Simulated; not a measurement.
# Cu: random displacements

Aim: for Cu, see what random moves of the atoms cost.

Method: DFT LDA, scalar-relativistic, plane waves, PAW.

## (1) The structure to begin with

It takes space group I4/mmm (No. 139, tetragonal). Conventional cell: a = 2.886 Å, b = 2.886 Å, c = 2.752 Å, α = 90.00°, β = 90.00°, γ = 90.00°. Cu (site symmetry 4/mmm) has 10 Cu at 2.46 to 2.75 Å in its first shell of neighbours.

As a file:

```cif
data_structure
_symmetry_space_group_name_H-M 'I4/mmm'
_symmetry_Int_Tables_number 139
_cell_length_a 2.8856
_cell_length_b 2.8856
_cell_length_c 2.7522
_cell_angle_alpha 90.000
_cell_angle_beta 90.000
_cell_angle_gamma 90.000
_cell_volume 22.92
loop_
_atom_site_label
_atom_site_type_symbol
_atom_site_symmetry_multiplicity
_atom_site_Wyckoff_symbol
_atom_site_fract_x
_atom_site_fract_y
_atom_site_fract_z
_atom_site_occupancy
Cu1 Cu 2 a 0.00000 0.00000 0.00000 1
```

It goes back to an entry of the Materials Project, which need not be the stable form.

No relaxation comes first: the listed cell is the starting point.

## (2) The undisturbed cell

input.yaml

```yaml
crystal:
  lattice:
    - [-2.88558664, -2.88558664, 2.7521629]
    - [2.88558664, 2.88558664, 2.7521629]
    - [-2.88558664, 2.88558664, -2.7521629]
  atoms:
    - { symbol: Cu, position: [0.5, 0.0, 0.5] }
    - { symbol: Cu, position: [0.0, 0.0, 0.5] }
    - { symbol: Cu, position: [0.5, 0.0, 0.0] }
    - { symbol: Cu, position: [0.0, 0.0, 0.0] }
    - { symbol: Cu, position: [0.5, 0.5, 0.5] }
    - { symbol: Cu, position: [0.0, 0.5, 0.5] }
    - { symbol: Cu, position: [0.5, 0.5, 0.0] }
    - { symbol: Cu, position: [0.0, 0.5, 0.0] }
basis:
  ecutwfc: 420
kpoints:
  mp_grid: { grid: [12, 12, 12] }
hamiltonian:
  xc: lda
scf:
  occupations: { method: gaussian, width: 0.15 }
output:
  forces: true
  stress: true
  eigenvalues: true
```

Launch:

```
dft run input.yaml --threads 2 --pin off --max-ram 5120MiB --backend cpu --events-out ev --progress --plain --runs-dir out
```

The program printed, cut to the lines that bear on the results:

```text
Warning: RAYON_NUM_THREADS=2 ignored (pool sized by the plan → 2); use --threads N
[...]
Pseudopotentials: kind: paw
Pseudopotential: Cu, paw, valence charge 19, recommended cutoff 420 eV (normal), Cu.paw
Functional definition: SPW92
[...]
Crystal: 8 atoms, lattice volume = 91.665 Å³
Basis set: ecut = 420 eV, 1809 PW (Γ)
Bands: 92, of which v1, the nominal top of the filled ones, is band 76 counted from 1 (75 counted from 0)
Symmetry: 128 space group operations
Space group: I4/mmm (ITA 139), of the structure as read, at distance tolerance 4.5e-5 Å
k-points: 163 of 1728
[...]
SCF iter   1: F=—  HF=-52445.410724 eV  |F-HF|=—  |Δ(HF+E_count)|=         —  Δρ=2.43e-2  dr2=2.43e-1  ethr=1.77e-3  ⟨swp⟩=4.9  Hψ=47508  notcnv=0  defer=422
[...]
SCF iter   7: F=-52445.349123 eV  HF=-52445.349123 eV  |F-HF|=9.09e-10  |Δ(HF+E_count)|=   4.73e-8  Δρ=3.91e-6  dr2=7.56e-9  ethr=6.58e-11  ⟨swp⟩=8.6  Hψ=66056  notcnv=0
[...]
SCF converged after 7 iterations
Free energy (F): -52445.349123 eV
[...]
E sigma→0 (E₀):  -52445.331679 eV
Entropy (-TS):   -0.034888 eV (-4.361 meV/atom)
Fermi energy:    16.996784 eV
[...]
--- Forces (eV/Å), atoms counted from 1 ---
  atom   1  Cu    -0.00000000    -0.00000000    -0.00000000
  atom   2  Cu    -0.00000000    -0.00000000     0.00000000
  atom   3  Cu    -0.00000000     0.00000000    -0.00000000
  atom   4  Cu    -0.00000000    -0.00000000     0.00000000
  atom   5  Cu    -0.00000000    -0.00000000    -0.00000000
  atom   6  Cu    -0.00000000    -0.00000000     0.00000000
  atom   7  Cu    -0.00000000    -0.00000000    -0.00000000
  atom   8  Cu    -0.00000000     0.00000000     0.00000000
[...]
--- Stress (GPa, compression-positive) ---
       -7.718268       0.000000      -0.000000
       -0.000000      -7.718268       0.000000
        0.000000      -0.000000      -8.042193
  P = ⅓ Tr σ = -7.8262 GPa (-78.262 kbar)
--- Band table (eV; the first three rows and the last of 163) ---
[...]
```

Run time: 58 s. Hardware: 2 threads of Arm Neoverse V1, shared host; peak memory 1.1 GiB.

The cell is repeated 8 times, 8 atoms in all. Reference values: F = -52445.3491 eV; pressure -7.83 GPa; largest force 0.000 eV/Å; gap on the mesh none (metal).

## (3) Next: random displacements

All atoms are moved at random with no net shift, in some cells together with a random strain.

## (4) rms move = 0.145 Å

input.yaml

```yaml
crystal:
  lattice:
    - [-2.88558664, -2.88558664, 2.7521629]
    - [2.88558664, 2.88558664, 2.7521629]
    - [-2.88558664, 2.88558664, -2.7521629]
  atoms:
    - { symbol: Cu, position: [0.4938034182, 0.0220666472, 0.4804310465] }
    - { symbol: Cu, position: [0.0086742603, 0.0108252276, 0.520075183] }
    - { symbol: Cu, position: [0.504856823, -0.0108917377, 0.0028518884] }
    - { symbol: Cu, position: [0.0352743973, 0.0283757468, -0.008740818] }
    - { symbol: Cu, position: [0.5125957406, 0.4972991936, 0.5286758827] }
    - { symbol: Cu, position: [-0.0002533726, 0.487089856, 0.4981135411] }
    - { symbol: Cu, position: [0.4604590713, 0.4598048234, -0.0013327992] }
    - { symbol: Cu, position: [-0.0154103381, 0.5054302432, -0.0200739245] }
basis:
  ecutwfc: 420
kpoints:
  mp_grid: { grid: [12, 12, 12] }
hamiltonian:
  xc: lda
scf:
  occupations: { method: gaussian, width: 0.15 }
output:
  forces: true
  stress: true
  eigenvalues: true
```

Launch:

```
dft run input.yaml --threads 2 --pin off --max-ram 5120MiB --backend cpu --events-out ev --progress --plain --runs-dir out
```

The program printed, cut to the lines that bear on the results:

```text
Warning: RAYON_NUM_THREADS=2 ignored (pool sized by the plan → 2); use --threads N
[...]
[... 3 set-up lines as earlier in the session ...]
[...]
Crystal: 8 atoms, lattice volume = 91.665 Å³
Basis set: ecut = 420 eV, 1809 PW (Γ)
Bands: 92, of which v1, the nominal top of the filled ones, is band 76 counted from 1 (75 counted from 0)
Symmetry: 1 space group operations
Space group: P1 (ITA 1), of the structure as read, at distance tolerance 4.5e-5 Å
k-points: 868 of 1728 (time reversal used)
[...]
SCF iter   1: F=—  HF=-52444.828077 eV  |F-HF|=—  |Δ(HF+E_count)|=         —  Δρ=2.40e-2  dr2=2.34e-1  ethr=1.77e-3  ⟨swp⟩=4.9  Hψ=255892  notcnv=0  defer=2872
[...]
SCF iter   8: F=-52444.767745 eV  HF=-52444.767745 eV  |F-HF|=1.69e-8  |Δ(HF+E_count)|=   1.78e-8  Δρ=4.38e-6  dr2=2.44e-8  ethr=6.58e-11  ⟨swp⟩=8.4  Hψ=377670  notcnv=0
[...]
SCF converged after 8 iterations
Free energy (F): -52444.767745 eV
[...]
E sigma→0 (E₀):  -52444.750231 eV
Entropy (-TS):   -0.035030 eV (-4.379 meV/atom)
Fermi energy:    17.001974 eV
[...]
--- Forces (eV/Å), atoms counted from 1 ---
  atom   1  Cu    -1.09295309    -0.61017856    -1.25892562
  atom   2  Cu     1.27453286    -1.46985526    -0.24743885
  atom   3  Cu    -0.00907956    -0.99363720     0.49236738
  atom   4  Cu    -0.39971271     0.94362130    -1.65427751
  atom   5  Cu     0.72974167     0.89315606     0.83499825
  atom   6  Cu     0.44018516    -0.06735880     0.60587142
  atom   7  Cu    -0.70197576     0.68274520     1.57420968
  atom   8  Cu    -0.24074233     0.62151923    -0.34680661
[...]
--- Stress (GPa, compression-positive) ---
       -4.159367      -0.794587       1.033258
       -0.794587      -3.789955       0.341883
        1.033258       0.341883      -2.865389
  P = ⅓ Tr σ = -3.6049 GPa (-36.049 kbar)
--- Band table (eV; the first three rows and the last of 868) ---
[...]
```

Run time: 9.5 min. Hardware: 2 threads of Arm Neoverse V1, shared host; peak memory 4.6 GiB.

## (5) At rms move = 0.266 Å

input.yaml

```yaml
crystal:
  lattice:
    - [-2.914969471, -3.044787435, 3.0145278971]
    - [2.8104550992, 2.9710773913, 2.8276632344]
    - [-2.8560778515, 3.0904101873, -2.9049467111]
  atoms:
    - { symbol: Cu, position: [0.487022811, 0.0852025334, 0.5445646612] }
    - { symbol: Cu, position: [-0.0112151764, -0.0033416618, 0.4915898662] }
    - { symbol: Cu, position: [0.552113313, -0.0173521852, -0.0177876626] }
    - { symbol: Cu, position: [-0.0051969673, 0.030583166, -0.038656604] }
    - { symbol: Cu, position: [0.4980238814, 0.487252168, 0.5017628188] }
    - { symbol: Cu, position: [-0.0134806369, 0.4613076787, 0.5008831985] }
    - { symbol: Cu, position: [0.5223321819, 0.4463474722, 0.0030981548] }
    - { symbol: Cu, position: [-0.0295994067, 0.5100008287, 0.0145455672] }
basis:
  ecutwfc: 420
kpoints:
  mp_grid: { grid: [12, 12, 12] }
hamiltonian:
  xc: lda
scf:
  occupations: { method: gaussian, width: 0.15 }
output:
  forces: true
  stress: true
  eigenvalues: true
```

Launch:

```
dft run input.yaml --threads 2 --pin off --max-ram 5120MiB --backend cpu --events-out ev --progress --plain --runs-dir out
```

The program printed:

```text
Warning: RAYON_NUM_THREADS=2 ignored (pool sized by the plan → 2); use --threads N
Engine: dft, aarch64-unknown-linux-gnu
[... 3 set-up lines as earlier in the session ...]
  exchange = slater_x
  correlation = pw_c
Crystal: 8 atoms, lattice volume = 102.126 Å³
Basis set: ecut = 420 eV, 2003 PW (Γ)
Bands: 92, of which v1, the nominal top of the filled ones, is band 76 counted from 1 (75 counted from 0)
[... 1 set-up line as earlier in the session ...]
Space group: P1 (ITA 1), of the structure as read, at distance tolerance 4.7e-5 Å
k-points: 868 of 1728 (time reversal used)
Non-local potential: Cu, projectors of the file, l = 0: 3, l = 1: 2, l = 2: 3, l = 3: 1
PAW form: soft (Blöchl's): semilocal exchange-correlation on the pseudo side does not see the compensation charge
PAW frozen core: Cu, regenerated for the run's functional, and the local potential with it (the file was generated under x = pbe(κ = 0.804, μ = 0.2195149727645171), c = pbe(β = 0.06672455060314922))
PAW one-centre angular grid: Cu, 590 points (default); XC on 64 Gauss nodes
Initial density: superposition of atomic densities (neutral atoms: chi_scale 0, normalization atom), corrected by the library's trained network
Initial wavefunctions: pseudopotential atomic-orbital guess
Functional: x = slater, c = lda
SCF iter   1: F=—  HF=-52442.993247 eV  |F-HF|=—  |Δ(HF+E_count)|=         —  Δρ=2.33e-2  dr2=2.51e-1  ethr=1.77e-3  ⟨swp⟩=5.0  Hψ=253879  notcnv=0  defer=3181
preconditioner: auto → Kerker (q_TF=auto, 2.915 Å⁻¹)  [metal: Δε(μ)=0.004 eV  Ē_g=9.726 eV  σ=0.150 eV  W_gap=0.02  n_scr=42 (ndim 8)  ℏωp=34.5 eV  f_vac=0.000  D(μ)=2.92/eV (n_scr^D=18)]
the mixing steps aren't corrected for partly filled atomic shells, since the memory limit or a GPU had no room for it. The iterations and, of several solutions, the one reached can differ
SCF iter   2: F=—  HF=-52442.970973 eV  |F-HF|=—  |Δ(HF+E_count)|=   2.23e-2  Δρ=1.24e-2  dr2=9.18e-2  ethr=1.65e-4  ⟨swp⟩=3.0  Hψ=163995  notcnv=0  defer=7772
SCF iter   3: F=—  HF=-52442.932575 eV  |F-HF|=—  |Δ(HF+E_count)|=   3.84e-2  Δρ=2.97e-3  dr2=3.96e-3  ethr=6.04e-5  ⟨swp⟩=2.0  Hψ=114612  notcnv=0  defer=7772
SCF iter   4: F=—  HF=-52442.931849 eV  |F-HF|=—  |Δ(HF+E_count)|=   7.26e-4  Δρ=1.91e-3  dr2=2.51e-3  ethr=2.61e-6  ⟨swp⟩=2.0  Hψ=109684  notcnv=0  defer=7772
SCF iter   5: F=—  HF=-52442.931448 eV  |F-HF|=—  |Δ(HF+E_count)|=   4.01e-4  Δρ=5.27e-4  dr2=3.60e-4  ethr=1.65e-6  ⟨swp⟩=2.0  Hψ=107600  notcnv=0  defer=7772
SCF iter   6: F=—  HF=-52442.931438 eV  |F-HF|=—  |Δ(HF+E_count)|=   9.84e-6  Δρ=2.28e-4  dr2=7.58e-5  ethr=2.37e-7  ⟨swp⟩=2.2  Hψ=110113  notcnv=0  defer=7772
SCF iter   7: F=—  HF=-52442.931433 eV  |F-HF|=—  |Δ(HF+E_count)|=   5.04e-6  Δρ=3.27e-4  dr2=6.97e-5  ethr=4.99e-8  ⟨swp⟩=2.0  Hψ=110074  notcnv=0  defer=7772
SCF iter   8: F=—  HF=-52442.931423 eV  |F-HF|=—  |Δ(HF+E_count)|=   9.98e-6  Δρ=1.00e-4  dr2=7.98e-6  ethr=4.58e-8  ⟨swp⟩=2.0  Hψ=107908  notcnv=0  defer=7772
SCF iter   9: F=—  HF=-52442.931427 eV  |F-HF|=—  |Δ(HF+E_count)|=   4.00e-6  Δρ=2.38e-5  dr2=9.08e-7  ethr=5.25e-9  ⟨swp⟩=2.0  Hψ=109873  notcnv=0  defer=7772
SCF iter  10: F=—  HF=-52442.931427 eV  |F-HF|=—  |Δ(HF+E_count)|=   1.23e-7  Δρ=2.74e-5  dr2=5.19e-7  ethr=5.97e-10  ⟨swp⟩=2.0  Hψ=110218  notcnv=0  defer=7772
```

It took 10 min on 2 threads of Arm Neoverse V1, shared host.

Time ran out before the run ended; nothing from it is used below.

## (6) Results of the scan

```
             point  energy above the reference (meV/cell)  pressure (GPa)  largest force (eV/Å)
rms move = 0.145 Å                                  581.4            -3.6                  1.96
```

## (7) What came out

| quantity | value |
| --- | --- |
| points finished | 1 |
| costliest of them | 581.4 meV/cell at rms move = 0.145 Å |

In words: These few points are not enough to trace the curve.
